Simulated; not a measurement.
# AsH+ (doublet): one geometry, many settings at distance As1–H2 = 2.426 Å, part 2 of 2

Gaussian basis; the settings change from run to run.

## (7) BCCD on UHF/cc-pVTZ

The input, in.yaml:

```yaml
crystal:
  periodic: [false, false, false]
  atoms:
    - {symbol: As, position_ang: [0.000000, 0.000000, 0.000000]}
    - {symbol: H, position_ang: [0.000000, 0.000000, 2.426000]}
basis:
  gaussian: {orbitals: cc-pVTZ}
total_charge: 1
magnetization: {spin_polarized: true, initial_magnetization: 1}
correlation: {method: bccd, electrons: valence}
output: {forces: true}
```

The run is started by

```sh
$ dft run in.yaml --threads 1 --pin off --events-out ev --progress --plain --max-ram 2393MiB
```

What it wrote:

```text
Functional definition: HF
  name "HF"
  cite "Fock, Z. Phys. 61, 126 (1930) doi:10.1007/BF01340294"
  parent pbe
  exchange = exact_x
  correlation = 0
356 factors; integrals over basis functions are off by at most 9.2e-4 eV
mean field evaluation 1: about -60799.8680 eV, gradient 5.8e0 eV
mean field evaluation 2: about -60799.8670 eV, gradient 5.8e0 eV
mean field evaluation 4: about -60800.1478 eV, gradient 9.8e-1 eV
mean field evaluation 8: about -60800.1287 eV, gradient 6.0e-2 eV
mean field evaluation 16: about -60801.1304 eV, gradient 3.2e-6 eV
mean field evaluation 32: about -60799.8680 eV, gradient 5.8e0 eV
mean field evaluation 64: about -60801.1304 eV, gradient 2.8e-6 eV
mean field evaluation 96: about -60801.0960 eV, gradient 3.7e-1 eV
mean field evaluation 128: about -60801.1281 eV, gradient 7.9e-2 eV
mean field evaluation 160: about -60801.0965 eV, gradient 1.1e-1 eV
mean field evaluation 192: about -60800.6939 eV, gradient 1.4e0 eV
mean field evaluation 224: about -60801.1304 eV, gradient 4.2e-4 eV
mean field evaluation 256: about -60800.7199 eV, gradient 5.2e-2 eV
mean field evaluation 288: about -60800.7618 eV, gradient 8.3e-1 eV
mean field evaluation 320: about -60799.7257 eV, gradient 1.8e0 eV
mean field evaluation 352: about -60799.1102 eV, gradient 3.9e-1 eV
mean field evaluation 384: about -60798.3576 eV, gradient 7.9e-2 eV
mean field evaluation 416: about -60798.3577 eV, gradient 1.8e-3 eV
mean field evaluation 448: about -60800.8944 eV, gradient 2.5e0 eV
mean field evaluation 480: about -60794.8414 eV, gradient 4.6e-4 eV
mean field evaluation 512: about -60799.7457 eV, gradient 3.8e-3 eV
mean field evaluation 544: about -60794.7572 eV, gradient 2.5e-3 eV
mean field evaluation 576: about -60799.1199 eV, gradient 8.6e-2 eV
mean field evaluation 608: about -60798.3577 eV, gradient 1.6e-3 eV
mean field evaluation 640: about -60800.1299 eV, gradient 5.2e-2 eV
mean field evaluation 672: about -60794.8436 eV, gradient 4.5e-1 eV
mean field evaluation 704: about -60800.7172 eV, gradient 3.0e-1 eV
mean field evaluation 736: about -60794.3319 eV, gradient 1.1e1 eV
mean field evaluation 768: about -60799.1040 eV, gradient 7.4e-1 eV
mean field evaluation 800: about -60798.3553 eV, gradient 3.3e-1 eV
mean field evaluation 832: about -60793.2863 eV, gradient 1.0e0 eV
mean field evaluation 864: about -60800.1286 eV, gradient 5.3e-4 eV
mean field evaluation 896: about -60801.1304 eV, gradient 1.8e-2 eV
mean field evaluation 928: about -60799.7454 eV, gradient 1.4e-1 eV
mean field evaluation 960: about -60800.5452 eV, gradient 2.8e0 eV
mean field evaluation 992: about -60800.7879 eV, gradient 1.5e-1 eV
mean field evaluation 1024: about -60800.6965 eV, gradient 7.2e-1 eV
mean field evaluation 1056: about -60799.1063 eV, gradient 4.7e-1 eV
mean field evaluation 1088: about -60800.1286 eV, gradient 1.7e-2 eV
mean field evaluation 1120: about -60800.7891 eV, gradient 7.3e-2 eV
mean field evaluation 1152: about -60801.0207 eV, gradient 1.2e0 eV
mean field evaluation 1184: about -60799.7422 eV, gradient 1.0e0 eV
mean field evaluation 1216: about -60801.0790 eV, gradient 2.5e-4 eV
mean field evaluation 1248: about -60799.1197 eV, gradient 3.5e-3 eV
mean field evaluation 1280: about -60800.1286 eV, gradient 1.1e-3 eV
mean field -60801.13040629 eV, -2234.4003299448 hartree, gradient 5.8e-7 eV, S^2 1.504755; 20 other end points of the search recorded, 0 dependent functions left out
determinant -60801.13040629 eV, -2234.4003299448 hartree, with singles and doubles -60805.18613044 eV, -2234.5493750580 hartree
determinant -60801.07901183 eV, -2234.3984412332 hartree, with singles and doubles -60804.72691880 eV, -2234.5324993417 hartree
determinant -60800.78927401 eV, -2234.3877935649 hartree, with singles and doubles -60805.01106455 eV, -2234.5429415056 hartree
determinant -60800.72004869 eV, -2234.3852495811 hartree, with singles and doubles -60804.41743941 eV, -2234.5211261838 hartree
determinant -60799.74572417 eV, -2234.3494438153 hartree, with singles and doubles -60803.45146704 eV, -2234.4856273540 hartree
determinant -60799.11968924 eV, -2234.3264374560 hartree, with singles and doubles -60803.50291101 eV, -2234.4875178851 hartree
determinant -60798.35769235 eV, -2234.2984345870 hartree, with singles and doubles -60802.88684615 eV, -2234.4648779189 hartree
determinant -60801.13040629 eV, -2234.4003299448 hartree, with singles and doubles -60805.22494615 eV, -2234.5508015093 hartree
determinant -60801.07901183 eV, -2234.3984412332 hartree, with singles and doubles -60804.74455124 eV, -2234.5331473219 hartree
determinant -60800.78927401 eV, -2234.3877935649 hartree, with singles and doubles -60805.11647473 eV, -2234.5468152580 hartree
9 core orbitals not correlated: weight in the atoms' cores, before any rotation towards them, 1.000 or more for the frozen orbitals, at most 0.000 for the correlated occupied ones
reference -60801.13040629 eV, -2234.4003299448 hartree; 8, 7 occupied and 40, 41 virtual orbitals, 356 factors
second order -3.37696912 eV of doubles, -0.00000000 eV of singles
cycle   1  -4.20394634 eV  change   -1.1e-1 eV  update   5.8e-2
cycle   2  -4.15229144 eV  change    5.2e-2 eV  update   2.8e-2
cycle   3  -4.10243012 eV  change    5.0e-2 eV  update   1.7e-2
cycle   4  -4.08912820 eV  change    1.3e-2 eV  update   8.5e-3
cycle   5  -4.09188946 eV  change   -2.8e-3 eV  update   5.4e-3
cycle   6  -4.10315383 eV  change   -1.1e-2 eV  update   4.0e-3
cycle   7  -4.11074942 eV  change   -7.6e-3 eV  update   2.8e-3
cycle   8  -4.10910795 eV  change    1.6e-3 eV  update   1.7e-3
cycle   9  -4.10873775 eV  change    3.7e-4 eV  update   7.9e-4
cycle  10  -4.10824793 eV  change    4.9e-4 eV  update   4.1e-4
cycle  11  -4.11003306 eV  change   -1.8e-3 eV  update   2.9e-4
cycle  12  -4.10968697 eV  change    3.5e-4 eV  update   1.9e-4
cycle  13  -4.10976990 eV  change   -8.3e-5 eV  update   9.4e-5
cycle  14  -4.10962947 eV  change    1.4e-4 eV  update   2.9e-5
cycle  15  -4.10965971 eV  change   -3.0e-5 eV  update   9.7e-6
cycle  16  -4.10965925 eV  change    4.6e-7 eV  update   3.3e-6
cycle  17  -4.10965689 eV  change    2.4e-6 eV  update   1.3e-6
cycle  18  -4.10965716 eV  change   -2.7e-7 eV  update   3.9e-7
cycle  19  -4.10965724 eV  change   -8.4e-8 eV  update   1.7e-7
cycle  20  -4.10965717 eV  change    7.4e-8 eV  update   1.1e-7
cycle  21  -4.10965704 eV  change    1.3e-7 eV  update   8.3e-8
cycle  22  -4.10965700 eV  change    3.9e-8 eV  update   5.6e-8
cycle  23  -4.10965703 eV  change   -3.3e-8 eV  update   4.2e-8
cycle  24  -4.10965697 eV  change    6.7e-8 eV  update   3.2e-8
cycle  25  -4.10965719 eV  change   -2.2e-7 eV  update   2.7e-8
cycle  26  -4.10965715 eV  change    3.2e-8 eV  update   2.7e-8
cycle  27  -4.10965708 eV  change    7.5e-8 eV  update   2.0e-8
cycle  28  -4.10965715 eV  change   -7.4e-8 eV  update   1.8e-8
cycle  29  -4.10965706 eV  change    9.7e-8 eV  update   2.2e-8
cycle   1  -4.10965714 eV  update   5.3e-8
cycle   2  -4.10965713 eV  change    1.3e-8 eV  update   2.2e-8
cycle   3  -4.10965711 eV  change    2.1e-8 eV  update   1.3e-8
cycle   4  -4.10965710 eV  change    1.5e-8 eV  update   9.5e-9
cycle   5  -4.10965708 eV  change    1.7e-8 eV  update   6.1e-9
cycle   6  -4.10965708 eV  change  -1.4e-10 eV  update   3.6e-9
the calculation of the forces begins
Total energy: -60805.24006337 eV, -2234.5513570568 hartree
Atom 0 at     0.000000     0.000000     0.000000 Å, force    -0.000000    -0.000000     2.214725 eV/Å
Atom 1 at     0.000000     0.000000     2.426000 Å, force     0.000000     0.000000    -2.214725 eV/Å
Dipole moment:     0.000000    -0.000000     0.168641 e Å
```

It took 24 s on 1 thread of Arm Neoverse V2, shared host; peak memory 0.28 GiB.

From the report: ⟨S²⟩ of the determinant 1.505 (pure doublet: 0.75); correlation -4.1097 eV; largest double amplitude 0.28. The determinant is far from a pure spin state, so its energy mixes those of several spin states (harmless only where they are near-degenerate, as at dissociation).

## (8) All runs side by side

Where basis and cores are those of an earlier FCI/cc-pVTZ run (-60803.7851 eV), and the state is the same kind, the miss against it is given.

| level | correlated | functions | energy (eV) | from FCI (meV) | time |
| --- | --- | --- | --- | --- | --- |
| HF/def2-mTZVP |  | 39 | -60799.8602 |  | 1.2 s |
| MP2 on UHF/def2-SVP | all | 37 | -60797.9285 |  | 1.3 s |
| CISDT/STO-3G | outside noble gas | 19 | -60123.8491 |  | 0.24 s |
| BCCD(T) on UHF/cc-pVTZ | outside noble gas | 57 | -60803.7451 | 40.0 | 10 s |
| CCSD on ROHF/def2-SVPD | all | 46 | -60798.5066 |  | 16 s |
| BCCD on UHF/cc-pVTZ | valence | 57 | -60805.2401 |  | 24 s |

## (9) Summary of results

The summary covers parts 1 to 2.

| quantity | value |
| --- | --- |
| runs | 6 |
| quickest | CISDT/STO-3G, 0.24 s |
| slowest | BCCD on UHF/cc-pVTZ, 24 s |

**Reading.** Total energies in different bases, with other cores or another treatment of relativity can't be set against each other. BCCD on UHF/cc-pVTZ took 98 times as long as CISDT/STO-3G; the jobs differ in more than the method.
